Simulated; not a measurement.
**CH3B2FO: single points with varied inputs**

Aim: run CH3B2FO under a spread of inputs, and see what each costs and gives.

Program: an electronic-structure code, Gaussian basis. Level of theory: the settings change from run to run. These are calculated values, not measurements.

### Step 1. The geometry

An earlier PBE0-D4 in a triple-zeta def2 set relaxation fixed the geometry.

SMILES `BB1OC1F`, 8 atoms, charge 0, spin multiplicity 1.

Atoms are counted from 1 here; the program's logs count them from 0.

Bond lengths: B1–B2 1.641 Å, B1–H6 1.196 Å, B1–H7 1.195 Å, B2–O3 1.355 Å, B2–C4 1.526 Å, O3–C4 1.422 Å, C4–F5 1.354 Å, C4–H8 1.086 Å. Angles: B2–B1–H6 121.1°, B2–B1–H7 121.1°, H6–B1–H7 117.7°, B1–B2–O3 145.5°, B1–B2–C4 155.7°, O3–B2–C4 58.8°, B2–O3–C4 66.6°, B2–C4–O3 54.6°, B2–C4–F5 120.1°, B2–C4–H8 128.1°, O3–C4–F5 113.1°, O3–C4–H8 114.5°, F5–C4–H8 110.6°.

### Step 2. CAM-B3LYP/def2-TZVP

This run has multiplicity 3, D3(BJ) with three-body dispersion.

File in.yaml:

```yaml
crystal:
  periodic: [false, false, false]
  atoms:
    - {symbol: B, position_ang: [-0.769808, 0.394207, 1.438559]}
    - {symbol: B, position_ang: [0.050238, 0.242226, 0.025850]}
    - {symbol: O, position_ang: [0.935554, 0.823862, -0.818874]}
    - {symbol: C, position_ang: [0.519718, -0.468957, -1.240335]}
    - {symbol: F, position_ang: [1.508138, -1.391644, -1.174342]}
    - {symbol: H, position_ang: [-1.857961, 0.888330, 1.470275]}
    - {symbol: H, position_ang: [-0.332619, -0.052811, 2.456776]}
    - {symbol: H, position_ang: [0.038839, -0.492314, -2.213810]}
basis:
  gaussian: {orbitals: def2-TZVP}
magnetization: {spin_polarized: true, initial_magnetization: 2}
hamiltonian: {xc: {name: CAM-B3LYP}, dispersion: d3bjatm}
output: {forces: true}
```

Launch:

```console
$ dft run in.yaml --threads 2 --pin off --events-out ev --progress --plain --max-ram 4352MiB
```

The log of the run:

```text
Functional definition: CAM-B3LYP
  name "CAM-B3LYP"
  cite "Yanai, Tew & Handy, Chem. Phys. Lett. 393, 51 (2004) doi:10.1016/j.cplett.2004.06.011"
  cite "Iikura, Tsuneda, Yanai & Hirao, J. Chem. Phys. 115, 3540 (2001) doi:10.1063/1.1383587"
  cite "Becke, Phys. Rev. A 38, 3098 (1988) doi:10.1103/PhysRevA.38.3098"
  cite "Lee, Yang & Parr, Phys. Rev. B 37, 785 (1988) doi:10.1103/PhysRevB.37.785"
  cite "Vosko, Wilk & Nusair, Can. J. Phys. 58, 1200 (1980) doi:10.1139/p80-159"
  parameter alpha = 0.19
  parameter beta = 0.46
  parameter omega = 0.33/bohr
  parameter ac = 0.81
  # Exact exchange under (alpha + beta erf(omega r))/r, Becke's under what is left of 1/r.
  exchange = (1 - alpha - beta)*b88_x + beta*b88_x_sr(omega) + alpha*exact_x + beta*exact_x_lr(omega)
  correlation = (1 - ac)*vwn5_c + ac*lyp_c
957 factors; their error is unknown
261 factors; integrals over basis functions are off by at most 2.1e-5 eV
mean field evaluation 1: about -7192.9861 eV, gradient 2.9e1 eV
mean field evaluation 2: about -7192.3684 eV, gradient 3.6e1 eV
mean field evaluation 4: about -7196.9327 eV, gradient 2.0e0 eV
mean field evaluation 8: about -7196.9932 eV, gradient 2.8e-1 eV
mean field evaluation 16: about -7197.0028 eV, gradient 4.8e-3 eV
mean field evaluation 32: about -7196.7991 eV, gradient 1.7e0 eV
mean field -7197.00276354 eV, -264.4849732564 hartree, gradient 5.6e-5 eV, S^2 2.010036; 6 other end points of the search recorded, 0 dependent functions left out
the calculation of the forces begins
reference -7197.00288475 eV, -264.4849777108 hartree; 19, 17 occupied and 154, 156 virtual orbitals, 957 factors
Total energy: -7197.08792071 eV, -264.4881027246 hartree
Atom 0 at    -0.769808     0.394207     1.438559 Å, force    -1.107990    -0.448756     1.125261 eV/Å
Atom 1 at     0.050238     0.242226     0.025850 Å, force     0.475659     2.684207     1.647713 eV/Å
Atom 2 at     0.935554     0.823862    -0.818874 Å, force    -1.225602    -0.992085     0.914305 eV/Å
Atom 3 at     0.519718    -0.468957    -1.240335 Å, force     2.183562    -1.796971    -2.762316 eV/Å
Atom 4 at     1.508138    -1.391644    -1.174342 Å, force    -0.895547     0.659429     0.038180 eV/Å
Atom 5 at    -1.857961     0.888330     1.470275 Å, force     0.123690     0.316255    -0.730797 eV/Å
Atom 6 at    -0.332619    -0.052811     2.456776 Å, force     0.689006    -0.202553    -0.362744 eV/Å
Atom 7 at     0.038839    -0.492314    -2.213810 Å, force    -0.242778    -0.219527     0.130397 eV/Å
Dipole moment:     0.090338    -0.147581    -0.750915 e Å
```

It took 11 s on 2 threads of Arm Neoverse V1, shared host; peak memory 0.46 GiB.

Largest force 3.953 eV/Å, dipole 3.70 D, ⟨S²⟩ 2.010.

### Step 3. BLYP/aug-cc-pVDZ

in.yaml, as its differences from that of step 2:

```diff
@@ -12,5 +12,4 @@
 basis:
-  gaussian: {orbitals: def2-TZVP}
-magnetization: {spin_polarized: true, initial_magnetization: 2}
-hamiltonian: {xc: {name: CAM-B3LYP}, dispersion: d3bjatm}
+  gaussian: {orbitals: aug-cc-pVDZ}
+hamiltonian: {xc: {name: BLYP}}
 output: {forces: true}
```

The command is unchanged.

The log of the run:

```text
Functional definition: BLYP
  name "BLYP"
  cite "Becke, Phys. Rev. A 38, 3098 (1988) doi:10.1103/PhysRevA.38.3098"
  cite "Lee, Yang & Parr, Phys. Rev. B 37, 785 (1988) doi:10.1103/PhysRevB.37.785"
  parameter beta = 0.0042
  parameter a = 0.04918
  parameter b = 0.132
  parameter c = 0.2533
  parameter d = 0.349
  exchange = b88_x(beta = beta)
  correlation = lyp_c(a = a, b = b, c = c, d = d)
1163 factors; their error is unknown
mean field evaluation 1: about -7193.4587 eV, gradient 5.3e1 eV
mean field evaluation 2: about -7172.6864 eV, gradient 1.1e2 eV
mean field evaluation 4: about -7200.0511 eV, gradient 6.2e0 eV
mean field evaluation 8: about -7200.1330 eV, gradient 2.5e-1 eV
mean field evaluation 16: about -7200.0816 eV, gradient 2.0e-4 eV
mean field -7200.08155672 eV, -264.5981168188 hartree, gradient 2.0e-5 eV, S^2 0.000000; 0 other end points of the search recorded, 0 dependent functions left out
the calculation of the forces begins
reference -7200.08197957 eV, -264.5981323585 hartree; 18, 18 occupied and 124, 124 virtual orbitals, 1163 factors
Total energy: -7200.08197957 eV, -264.5981323585 hartree
Atom 0 at    -0.769808     0.394207     1.438559 Å, force     0.137090    -0.028059    -0.231140 eV/Å
Atom 1 at     0.050238     0.242226     0.025850 Å, force    -0.801139    -0.037871     1.137924 eV/Å
Atom 2 at     0.935554     0.823862    -0.818874 Å, force     0.904775     1.400529    -0.286279 eV/Å
Atom 3 at     0.519718    -0.468957    -1.240335 Å, force    -0.918722    -0.247854    -0.531209 eV/Å
Atom 4 at     1.508138    -1.391644    -1.174342 Å, force     1.074248    -1.063454     0.058120 eV/Å
Atom 5 at    -1.857961     0.888330     1.470275 Å, force    -0.256312     0.114899     0.022946 eV/Å
Atom 6 at    -0.332619    -0.052811     2.456776 Å, force     0.083471    -0.109520     0.250885 eV/Å
Atom 7 at     0.038839    -0.492314    -2.213810 Å, force    -0.223410    -0.028670    -0.421249 eV/Å
Dipole moment:    -0.311891     0.055144    -0.011884 e Å
```

Run time: 2.7 s. Hardware: 2 threads of Arm Neoverse V1, shared host.

Largest force 1.692 eV/Å, dipole 1.52 D.

### Step 4. HSE06/def2-TZVPD

This run has a point charge of 1.00 e beside it, D3(BJ) with three-body dispersion, high accuracy.

in.yaml, as its differences from that of step 3:

```diff
@@ -12,4 +12,4 @@
 basis:
-  gaussian: {orbitals: aug-cc-pVDZ}
-hamiltonian: {xc: {name: BLYP}}
-output: {forces: true}
+  gaussian: {orbitals: def2-TZVPD, point_charges: [{charge: 1.00, position_ang: [6.331, 0.210, -0.011]}]}
+hamiltonian: {xc: {name: HSE06}, dispersion: d3bjatm}
+accuracy: high
```

The command is unchanged.

The log of the run:

```text
Functional definition: HSE06
  name "HSE06"
  cite "Heyd, Scuseria & Ernzerhof, J. Chem. Phys. 118, 8207 (2003) doi:10.1063/1.1564060"
  cite "Krukau, Vydrov, Izmaylov & Scuseria, J. Chem. Phys. 125, 224106 (2006) doi:10.1063/1.2404663"
  cite "Heyd & Scuseria, J. Chem. Phys. 120, 7274 (2004) doi:10.1063/1.1668634"
  cite "Ernzerhof & Perdew, J. Chem. Phys. 109, 3313 (1998) doi:10.1063/1.476928"
  cite "Perdew, Burke & Ernzerhof, Phys. Rev. Lett. 77, 3865 (1996) doi:10.1103/PhysRevLett.77.3865"
  parent pbe
  parameter a = 0.25
  parameter omega = 0.11/bohr
  # The whole range is PBE's own exchange, as in plane waves. The composition of these papers is wPBEh.
  exchange = pbe_x - a*pbe_x_sr(omega) + a*exact_x_sr(omega)
  correlation = pbe_c
3512 factors; integrals over basis functions are off by at most 3.8e-9 eV
151 factors; integrals over basis functions are off by at most 1.6e-9 eV
mean field evaluation 1: about -7191.6659 eV, gradient 4.5e1 eV
mean field evaluation 2: about -7186.5006 eV, gradient 7.0e1 eV
mean field evaluation 4: about -7195.4760 eV, gradient 3.1e0 eV
mean field evaluation 8: about -7195.6756 eV, gradient 9.6e-1 eV
mean field evaluation 16: about -7195.6773 eV, gradient 5.0e-5 eV
mean field -7195.67730572 eV, -264.4362635799 hartree, gradient 2.2e-8 eV, S^2 0.000000; 0 other end points of the search recorded, 0 dependent functions left out
reference -7195.67731093 eV, -264.4362637715 hartree; 18, 18 occupied and 200, 200 virtual orbitals, 3512 factors
Total energy: -7195.74851375 eV, -264.4388804270 hartree
```

It took 18 s on 2 threads of Arm Neoverse V1, shared host; peak memory 1.3 GiB.

### Step 5. PBE0-DH/aug-pcseg-2

This run has charge +1, multiplicity 2, a point charge of 0.50 e beside it.

in.yaml, as its differences from that of step 4:

```diff
@@ -12,4 +12,5 @@
 basis:
-  gaussian: {orbitals: def2-TZVPD, point_charges: [{charge: 1.00, position_ang: [6.331, 0.210, -0.011]}]}
-hamiltonian: {xc: {name: HSE06}, dispersion: d3bjatm}
-accuracy: high
+  gaussian: {orbitals: aug-pcseg-2, point_charges: [{charge: 0.50, position_ang: [5.322, 0.453, -0.922]}]}
+total_charge: 1
+magnetization: {spin_polarized: true, initial_magnetization: 1}
+hamiltonian: {xc: {name: PBE0-DH}}
```

Launched as before.

The log of the run:

```text
Functional definition: PBE0-DH
  name "PBE0-DH"
  cite "Brémond & Adamo, J. Chem. Phys. 135, 024106 (2011) doi:10.1063/1.3604569"
  cite "Perdew, Burke & Ernzerhof, Phys. Rev. Lett. 77, 3865 (1996) doi:10.1103/PhysRevLett.77.3865"
  parameter a = 1/2
  parameter c = 1/8
  exchange = (1 - a)*pbe_x + a*exact_x
  correlation = (1 - c)*pbe_c + c*(mp2_os + mp2_ss)
1890 factors; integrals over basis functions are off by at most 8.5e-4 eV
mean field evaluation 1: about -7167.6836 eV, gradient 5.1e1 eV
mean field evaluation 2: about -7167.7494 eV, gradient 5.1e1 eV
mean field evaluation 4: about -7176.2892 eV, gradient 1.7e1 eV
mean field evaluation 8: about -7180.4257 eV, gradient 1.5e0 eV
mean field evaluation 16: about -7180.4731 eV, gradient 2.6e-2 eV
mean field evaluation 32: about -7180.4731 eV, gradient 6.9e-6 eV
mean field evaluation 64: about -7180.4530 eV, gradient 1.1e0 eV
mean field -7180.47312644 eV, -263.8775202973 hartree, gradient 6.9e-6 eV, S^2 0.763140; 2 other end points of the search recorded, 0 dependent functions left out
5 core orbitals not correlated: weight in the atoms' cores, before any rotation towards them, 1.000 or more for the frozen orbitals, at most 0.000 for the correlated occupied ones
reference -7180.47315370 eV, -263.8775212989 hartree; 13, 12 occupied and 281, 282 virtual orbitals, 1890 factors
second order -26.62746113 eV of doubles, -0.00000000 eV of singles
Total energy: -7183.80158634 eV, -263.9998389424 hartree
```

Run time: 41 s. Hardware: 2 threads of Arm Neoverse V1, shared host; peak memory 1.6 GiB.

⟨S²⟩ 0.763.

### Step 6. SVWN5/x2c-TZVPPall

Options: charge -1, multiplicity 2, atoms shaken by 0.03 Å, density fitting with def2-universal-jkfit, relativity set to scalar.

File in.yaml:

```yaml
crystal:
  periodic: [false, false, false]
  atoms:
    - {symbol: B, position_ang: [-0.708316, 0.338060, 1.469340]}
    - {symbol: B, position_ang: [0.020530, 0.263625, 0.040149]}
    - {symbol: O, position_ang: [0.934885, 0.840320, -0.847720]}
    - {symbol: C, position_ang: [0.523582, -0.454075, -1.208394]}
    - {symbol: F, position_ang: [1.497241, -1.373464, -1.172670]}
    - {symbol: H, position_ang: [-1.855714, 0.915498, 1.489555]}
    - {symbol: H, position_ang: [-0.348981, -0.050495, 2.455246]}
    - {symbol: H, position_ang: [0.042880, -0.503254, -2.226088]}
basis:
  gaussian: {orbitals: x2c-TZVPPall, fitting: {mean_field: def2-universal-jkfit}}
total_charge: -1
magnetization: {spin_polarized: true, initial_magnetization: 1}
hamiltonian: {xc: {name: SVWN5}, pseudopotentials: {relativity: scalar}}
output: {forces: true}
```

Launched as before.

The log of the run:

```text
Functional definition: SVWN5
  name "SVWN5"
  cite "Dirac, Proc. Camb. Phil. Soc. 26, 376 (1930) doi:10.1017/S0305004100016108"
  cite "Slater, Phys. Rev. 81, 385 (1951) doi:10.1103/PhysRev.81.385"
  cite "Vosko, Wilk & Nusair, Can. J. Phys. 58, 1200 (1980) doi:10.1139/p80-159"
  exchange = slater_x
  correlation = vwn5_c
433 factors; integrals over basis functions are off by at most 1.7e0 eV
mean field evaluation 1: about -7135.2924 eV, gradient 5.4e1 eV
mean field evaluation 2: about -6963.0747 eV, gradient 1.4e2 eV
mean field evaluation 4: about -7149.8638 eV, gradient 2.3e1 eV
mean field evaluation 8: about -7152.0677 eV, gradient 3.5e-1 eV
mean field evaluation 16: about -7152.0686 eV, gradient 4.8e-4 eV
mean field -7152.06857541 eV, -262.8336723003 hartree, gradient 3.0e-5 eV, S^2 0.751529; 1 other end points of the search recorded, 0 dependent functions left out
the calculation of the forces begins
reference -7152.06861610 eV, -262.8336737955 hartree; 19, 18 occupied and 178, 179 virtual orbitals, 433 factors
Total energy: -7152.06861610 eV, -262.8336737955 hartree
Relativity: scalar
Atom 0 at    -0.708316     0.338060     1.469340 Å, force    -2.040716     1.750326    -2.080533 eV/Å
Atom 1 at     0.020530     0.263625     0.040149 Å, force     0.342765    -0.247746     0.505735 eV/Å
Atom 2 at     0.934885     0.840320    -0.847720 Å, force    -0.046426     0.303311     0.133437 eV/Å
Atom 3 at     0.523582    -0.454075    -1.208394 Å, force    -1.485891     0.448430    -1.307582 eV/Å
Atom 4 at     1.497241    -1.373464    -1.172670 Å, force     1.232448    -0.915122     0.083871 eV/Å
Atom 5 at    -1.855714     0.915498     1.489555 Å, force     0.884026    -0.393073     0.013141 eV/Å
Atom 6 at    -0.348981    -0.050495     2.455246 Å, force     0.865434    -1.000098     2.157393 eV/Å
Atom 7 at     0.042880    -0.503254    -2.226088 Å, force     0.248360     0.053972     0.494537 eV/Å
Dipole moment:     0.634062    -0.375725    -1.265774 e Å
```

It took 2.6 s on 2 threads of Arm Neoverse V1, shared host.

Largest force 3.400 eV/Å, ⟨S²⟩ 0.752.

[end of part 1 of 2]
